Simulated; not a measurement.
**La3Hf: the effect of target pressure**

The system is La3Hf.

```xyz
4
Lattice="5.0451 0.0000 0.0000 0.0000 5.0451 0.0000 0.0000 0.0000 5.0451" Properties=species:S:1:pos:R:3 pbc="T T T"
Hf    0.0000    0.0000    0.0000
La    2.5226    2.5226    0.0000
La    2.5226    0.0000    2.5226
La    0.0000    2.5226    2.5226
```

The cell comes from a database or a generator and needn't be the stable form of this composition.

Alike in all runs:

```yaml
Program: an electronic-structure code
Task: relaxation of cell and atoms
Functional: r2SCAN
Potentials_or_basis: built-in PAW
Cutoff: "500 eV (not typed: the program's choice for these potentials)"
k_mesh: 5 × 5 × 5
Occupations: fermi-dirac, width 0.05 eV
Spin: no spin polarisation
```

Each run relaxes the cell or the atoms first.

Question: One run gave: relaxed volume 32.05 Å³/atom. Which target pressure did it use?
A. 5 GPa
B. 10 GPa
C. 30 GPa
D. 20 GPa
E. 0 GPa

Answer: E.

```csv
target pressure,relaxed volume (Å³/atom)
0 GPa,32.05
2 GPa,30.53
5 GPa,28.67
10 GPa,26.16
20 GPa,23.22
30 GPa,21.36
```

Caveats: the magnetic or orbital state may not be the lowest; the plane-wave basis is chosen anew once the cell has moved, so the energies of steps on either side of that aren't comparable; the PAW data sets come from PBE, with cores solved anew for the run's functional, which leaves a small shift of forces and pressure; the volume moved by over 15 % (some runs).

Time and hardware: 6 timed runs behind this (r2SCAN cell relaxation; inputs of 4 atoms) took 15 to 37 s of wall time each (median 25 s), on 2 threads of Arm Neoverse V1. Launch command: `dft run input.yaml --threads 2 --pin off --max-ram 5632MiB --backend cpu --events-out ev --progress --plain --runs-dir out`. The hosts were shared, and the program was a development build.
